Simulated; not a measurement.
# C₂H₂Cl₃F₃GeO: a spread of methods and bases, part 2 of 2

Gaussian basis; the settings change from run to run. The steps go on from the part before.

## 6. SPW92/def2-TZVP

in.yaml reads:

```yaml
crystal:
  periodic: [false, false, false]
  atoms:
    - {symbol: F, position_ang: [-0.465272, -1.140842, -2.285004]}
    - {symbol: C, position_ang: [-0.756604, -1.486453, -1.031623]}
    - {symbol: F, position_ang: [-2.019177, -1.932871, -1.009303]}
    - {symbol: F, position_ang: [0.042285, -2.496686, -0.690114]}
    - {symbol: C, position_ang: [-0.628893, -0.317400, -0.078196]}
    - {symbol: O, position_ang: [0.698612, 0.135490, -0.118128]}
    - {symbol: Ge, position_ang: [1.216977, 1.467783, 0.891931]}
    - {symbol: Cl, position_ang: [0.904446, 0.978989, 2.932690]}
    - {symbol: Cl, position_ang: [0.082499, 3.199494, 0.427830]}
    - {symbol: Cl, position_ang: [3.257691, 1.760101, 0.480730]}
    - {symbol: H, position_ang: [-0.916817, -0.673374, 0.916864]}
    - {symbol: H, position_ang: [-1.338645, 0.450768, -0.403477]}
basis:
  gaussian: {orbitals: def2-TZVP}
hamiltonian: {xc: {name: SPW92}}
output: {forces: true}
```

Started as:

```bash
$ dft run in.yaml --threads 4 --pin off --events-out ev --progress --plain --max-ram 66560MiB --backend cuda --devices 0, --max-vram 37GiB
```

Standard output (excerpt; [...] marks lines left out):

```text
Functional definition: SPW92
  name "SPW92"
  cite "Dirac, Proc. Camb. Phil. Soc. 26, 376 (1930) doi:10.1017/S0305004100016108"
  cite "Slater, Phys. Rev. 81, 385 (1951) doi:10.1103/PhysRev.81.385"
  cite "Perdew & Wang, Phys. Rev. B 45, 13244 (1992) doi:10.1103/PhysRevB.45.13244"
[...]
2193 factors; their error is unknown
[...]
mean field -106109.70882087 eV, -3899.4598754232 hartree, gradient 4.8e-5 eV, S^2 0.000000; 0 other end points of the search recorded, 0 dependent functions left out
[...]
reference -106109.70886139 eV, -3899.4598769121 hartree; 66, 66 occupied and 291, 291 virtual orbitals, 2193 factors
Total energy: -106109.70886139 eV, -3899.4598769121 hartree
Atom 0 at    -0.465272    -1.140842    -2.285004 Å, force     0.021811     0.024137     0.013888 eV/Å
Atom 1 at    -0.756604    -1.486453    -1.031623 Å, force     0.034500     0.151632     0.118773 eV/Å
Atom 2 at    -2.019177    -1.932871    -1.009303 Å, force    -0.016577     0.025635     0.026755 eV/Å
Atom 3 at     0.042285    -2.496686    -0.690114 Å, force     0.021530     0.024663     0.013164 eV/Å
Atom 4 at    -0.628893    -0.317400    -0.078196 Å, force     0.444906    -0.182766    -0.296988 eV/Å
Atom 5 at     0.698612     0.135490    -0.118128 Å, force    -0.029585    -0.072477    -0.051956 eV/Å
Atom 6 at     1.216977     1.467783     0.891931 Å, force    -0.004861     0.020311     0.018900 eV/Å
Atom 7 at     0.904446     0.978989     2.932690 Å, force    -0.003958     0.014657    -0.110897 eV/Å
Atom 8 at     0.082499     3.199494     0.427830 Å, force     0.040346    -0.102076     0.021478 eV/Å
Atom 9 at     3.257691     1.760101     0.480730 Å, force    -0.149131    -0.035769     0.017427 eV/Å
Atom 10 at    -0.916817    -0.673374     0.916864 Å, force    -0.101983    -0.138857     0.356050 eV/Å
Atom 11 at    -1.338645     0.450768    -0.403477 Å, force    -0.256999     0.270909    -0.126595 eV/Å
Dipole moment:    -0.127476     0.227741     0.234798 e Å
```

It took 2.6 s on 1 × H100 (card shared with other runs) with 4 threads of AMD EPYC 7R13, shared host; peak host memory 0.85 GiB.

Largest force 0.565 eV/Å, dipole 1.69 D.

## 7. SPW92/6-31G

in.yaml: that of step 6 with these lines changed.

```diff
@@ -16,3 +16,3 @@
 basis:
-  gaussian: {orbitals: def2-TZVP}
+  gaussian: {orbitals: 6-31G}
 hamiltonian: {xc: {name: SPW92}}
```

Started as:

```bash
$ dft run in.yaml --threads 4 --pin off --events-out ev --progress --plain --max-ram 66560MiB --backend cpu
```

Standard output (excerpt; [...] marks lines left out):

```text
Functional definition: SPW92
  name "SPW92"
  cite "Dirac, Proc. Camb. Phil. Soc. 26, 376 (1930) doi:10.1017/S0305004100016108"
  cite "Slater, Phys. Rev. 81, 385 (1951) doi:10.1103/PhysRev.81.385"
  cite "Perdew & Wang, Phys. Rev. B 45, 13244 (1992) doi:10.1103/PhysRevB.45.13244"
[...]
1737 factors; their error is unknown
[...]
mean field -106085.86984277 eV, -3898.5838091366 hartree, gradient 7.5e-5 eV, S^2 0.000000; 0 other end points of the search recorded, 0 dependent functions left out
[...]
reference -106085.86987741 eV, -3898.5838104094 hartree; 66, 66 occupied and 60, 60 virtual orbitals, 1737 factors
Total energy: -106085.86987741 eV, -3898.5838104094 hartree
Atom 0 at    -0.465272    -1.140842    -2.285004 Å, force     0.485717     0.706156    -1.890670 eV/Å
Atom 1 at    -0.756604    -1.486453    -1.031623 Å, force     0.330707     1.569111     1.225612 eV/Å
Atom 2 at    -2.019177    -1.932871    -1.009303 Å, force    -1.981167    -0.532380     0.177768 eV/Å
Atom 3 at     0.042285    -2.496686    -0.690114 Å, force     1.302217    -1.471593     0.672159 eV/Å
Atom 4 at    -0.628893    -0.317400    -0.078196 Å, force    -0.570935    -0.813591    -0.513944 eV/Å
Atom 5 at     0.698612     0.135490    -0.118128 Å, force     0.684879     0.093661    -0.141876 eV/Å
Atom 6 at     1.216977     1.467783     0.891931 Å, force    -0.085245    -0.684727    -0.580703 eV/Å
Atom 7 at     0.904446     0.978989     2.932690 Å, force    -0.224878    -0.365168     1.363631 eV/Å
Atom 8 at     0.082499     3.199494     0.427830 Å, force    -0.783248     1.145673    -0.340587 eV/Å
Atom 9 at     3.257691     1.760101     0.480730 Å, force     1.292818     0.153758    -0.288322 eV/Å
Atom 10 at    -0.916817    -0.673374     0.916864 Å, force    -0.140447    -0.128298     0.426766 eV/Å
Atom 11 at    -1.338645     0.450768    -0.403477 Å, force    -0.310419     0.327398    -0.109833 eV/Å
Dipole moment:    -0.255022     0.170928     0.226048 e Å
```

It took 1.2 s on 4 threads of AMD EPYC 7R13, shared host.

Largest force 2.077 eV/Å, dipole 1.83 D.

## 8. B2GP-PLYP/pcseg-2

Options: high accuracy, the search for lower states set to light.

in.yaml: that of step 7 with these lines changed.

```diff
@@ -16,4 +16,6 @@
 basis:
-  gaussian: {orbitals: 6-31G}
-hamiltonian: {xc: {name: SPW92}}
+  gaussian: {orbitals: pcseg-2}
+hamiltonian: {xc: {name: B2GP-PLYP}}
+accuracy: high
+scf: {lower_state_search: light}
 output: {forces: true}
```

Started as:

```bash
$ dft run in.yaml --threads 4 --pin off --events-out ev --progress --plain --max-ram 66560MiB --backend cuda --devices 0, --max-vram 37GiB
```

Standard output (excerpt; [...] marks lines left out):

```text
Functional definition: B2GP-PLYP
  name "B2GP-PLYP"
  cite "Karton, Tarnopolsky, Lamère, Schatz & Martin, J. Phys. Chem. A 112, 12868 (2008) doi:10.1021/jp801805p"
  cite "Becke, Phys. Rev. A 38, 3098 (1988) doi:10.1103/PhysRevA.38.3098"
  cite "Lee, Yang & Parr, Phys. Rev. B 37, 785 (1988) doi:10.1103/PhysRevB.37.785"
[...]
6188 factors; integrals over basis functions are off by at most 7.4e-8 eV
[...]
mean field -106341.33538866 eV, -3907.9719947874 hartree, gradient 4.8e-8 eV, S^2 0.000000; 0 other end points of the search recorded, 0 dependent functions left out
30 core orbitals not correlated: weight in the atoms' cores, before any rotation towards them, 1.000 or more for the frozen orbitals, at most 0.000 for the correlated occupied ones
reference -106341.33541236 eV, -3907.9719956580 hartree; 36, 36 occupied and 287, 287 virtual orbitals, 6188 factors
[...]
Atom 2 at    -2.019177    -1.932871    -1.009303 Å, force    -0.062317    -0.029412    -0.005206 eV/Å
Atom 3 at     0.042285    -2.496686    -0.690114 Å, force     0.028201    -0.045524     0.014588 eV/Å
Atom 4 at    -0.628893    -0.317400    -0.078196 Å, force    -0.373432    -0.003815     0.114916 eV/Å
Atom 5 at     0.698612     0.135490    -0.118128 Å, force     0.150774     0.091756     0.032668 eV/Å
Atom 6 at     1.216977     1.467783     0.891931 Å, force     0.021504     0.011810     0.004058 eV/Å
Atom 7 at     0.904446     0.978989     2.932690 Å, force     0.008065     0.014650    -0.054250 eV/Å
Atom 8 at     0.082499     3.199494     0.427830 Å, force     0.029902    -0.045709     0.013535 eV/Å
Atom 9 at     3.257691     1.760101     0.480730 Å, force    -0.047338    -0.002963     0.012835 eV/Å
Atom 10 at    -0.916817    -0.673374     0.916864 Å, force     0.064545     0.065156    -0.196739 eV/Å
Atom 11 at    -1.338645     0.450768    -0.403477 Å, force     0.144969    -0.151600     0.056632 eV/Å
Dipole moment:    -0.136576     0.261984     0.267117 e Å
```

Wall time 12 s (1 × H100 (card shared with other runs) with 4 threads of AMD EPYC 7R13, shared host); peak host memory 5.1 GiB.

Largest force 0.391 eV/Å, dipole 1.91 D.

## 9. wPBEh/def2-SVPD

Set apart from the defaults: density fitting with def2-universal-jkfit.

in.yaml: that of step 8 with these lines changed.

```diff
@@ -16,6 +16,3 @@
 basis:
-  gaussian: {orbitals: pcseg-2}
-hamiltonian: {xc: {name: B2GP-PLYP}}
-accuracy: high
-scf: {lower_state_search: light}
-output: {forces: true}
+  gaussian: {orbitals: def2-SVPD, fitting: {mean_field: def2-universal-jkfit}}
+hamiltonian: {xc: {name: wPBEh}}
```

Started as:

```bash
$ dft run in.yaml --threads 4 --pin off --events-out ev --progress --plain --max-ram 66560MiB --backend cpu
```

Standard output (excerpt; [...] marks lines left out):

```text
Functional definition: wPBEh
  name "wPBEh"
  cite "Heyd, Scuseria & Ernzerhof, J. Chem. Phys. 118, 8207 (2003) doi:10.1063/1.1564060"
  cite "Krukau, Vydrov, Izmaylov & Scuseria, J. Chem. Phys. 125, 224106 (2006) doi:10.1063/1.2404663"
  cite "Heyd & Scuseria, J. Chem. Phys. 120, 7274 (2004) doi:10.1063/1.1668634"
  cite "Ernzerhof & Perdew, J. Chem. Phys. 109, 3313 (1998) doi:10.1063/1.476928"
  cite "Perdew, Burke & Ernzerhof, Phys. Rev. Lett. 77, 3865 (1996) doi:10.1103/PhysRevLett.77.3865"
  parent pbe
[...]
1144 factors; integrals over basis functions are off by at most 2.1e-1 eV
1144 factors; integrals over basis functions are off by at most 1.9e-7 eV
[...]
mean field -106338.68628259 eV, -3907.8746419349 hartree, gradient 2.2e-5 eV, S^2 0.000000; 0 other end points of the search recorded, 0 dependent functions left out
reference -106338.68634979 eV, -3907.8746444044 hartree; 66, 66 occupied and 201, 201 virtual orbitals, 1144 factors
Total energy: -106338.68634979 eV, -3907.8746444044 hartree
```

Run time: 8.5 s. Hardware: 4 threads of AMD EPYC 7R13, shared host; peak memory 1.6 GiB.

## 10. CCSD(T)/6-31G

This run has correlated electrons set to all.

in.yaml: that of step 9 with these lines changed.

```diff
@@ -16,3 +16,4 @@
 basis:
-  gaussian: {orbitals: def2-SVPD, fitting: {mean_field: def2-universal-jkfit}}
-hamiltonian: {xc: {name: wPBEh}}
+  gaussian: {orbitals: 6-31G}
+hamiltonian: {xc: {name: HF}}
+correlation: {method: ccsd_t, electrons: all}
```

Started as:

```bash
$ dft run in.yaml --threads 4 --pin off --events-out ev --progress --plain --max-ram 66560MiB --backend cuda --devices 0, --max-vram 37GiB
```

Standard output (excerpt; [...] marks lines left out):

```text
Functional definition: HF
  name "HF"
  cite "Fock, Z. Phys. 61, 126 (1930) doi:10.1007/BF01340294"
  parent pbe
[...]
1300 factors; integrals over basis functions are off by at most 1.6e-4 eV
[...]
mean field -106218.80829218 eV, -3903.4692070434 hartree, gradient 2.4e-6 eV, S^2 0.000000; 0 other end points of the search recorded, 0 dependent functions left out
reference -106218.80829218 eV, -3903.4692070434 hartree; 66, 66 occupied and 60, 60 virtual orbitals, 1300 factors
second order -28.74541038 eV of doubles, -0.00000000 eV of singles
cycle   1  -27.94397342 eV  change    8.0e-1 eV  update   1.4e-1
[...]
cycle   8  -28.94831603 eV  change    1.1e-4 eV  update   5.0e-5
perturbative correction -0.62111501 eV, -0.0228255556 hartree
Total energy: -106248.37772322 eV, -3904.5558635911 hartree
```

It took 2.7 s on 1 × H100 (card shared with other runs) with 4 threads of AMD EPYC 7R13, shared host; peak host memory 0.79 GiB.

T1 0.008.

## 11. All runs side by side

```csv
level,charge,multiplicity,geometry,functions,energy (eV),time
revPBE0/def2-mTZVP,0,1,relaxed,227,-106384.915,32 s
B3LYP/ANO-RCC-VTZP,1,2,scaled,353,-107100.254,55 s
rPW86-PBE/x2c-TZVPPall,1,2,shaken,388,-107180.146,11 s
SVWN5/cc-pVTZ-DK,0,1,relaxed,353,-106824.301,2.6 s
SPW92/def2-TZVP,0,1,relaxed,357,-106109.709,2.6 s
SPW92/6-31G,0,1,relaxed,126,-106085.870,1.2 s
B2GP-PLYP/pcseg-2,0,1,relaxed,353,-106363.532,12 s
wPBEh/def2-SVPD,0,1,relaxed,267,-106338.686,8.5 s
CCSD(T)/6-31G,0,1,relaxed,126,-106248.378,2.7 s
```

## 12. Summary of results

What follows sums up all 2 parts.

| quantity | value |
| --- | --- |
| runs | 9 |
| quickest | SPW92/6-31G, 1.2 s |
| slowest | B3LYP/ANO-RCC-VTZP, 55 s |
| spread of total energies, same state and geometry | 738.4 eV |
| dipole, same state and geometry | 1.69 to 1.91 D |

**Reading.** B3LYP/ANO-RCC-VTZP took 45 times as long as SPW92/6-31G. The jobs differ in tasks and options as well as level. Total energies at one charge and spin differ by 738 eV between levels, so only differences within one level mean anything. Some of these runs are scalar-relativistic and others not, which shifts the totals of all-electron atoms past neon by several eV an atom and more; core potentials, where a basis has them, take the core out of the total altogether. At the PBE0-D4/def2-TZVP geometry and in the same state, the sound runs without point charges leave forces up to 2.08 eV/Å (SPW92/6-31G). At that geometry and state the dipole changes by 13 % between the lowest and highest value.
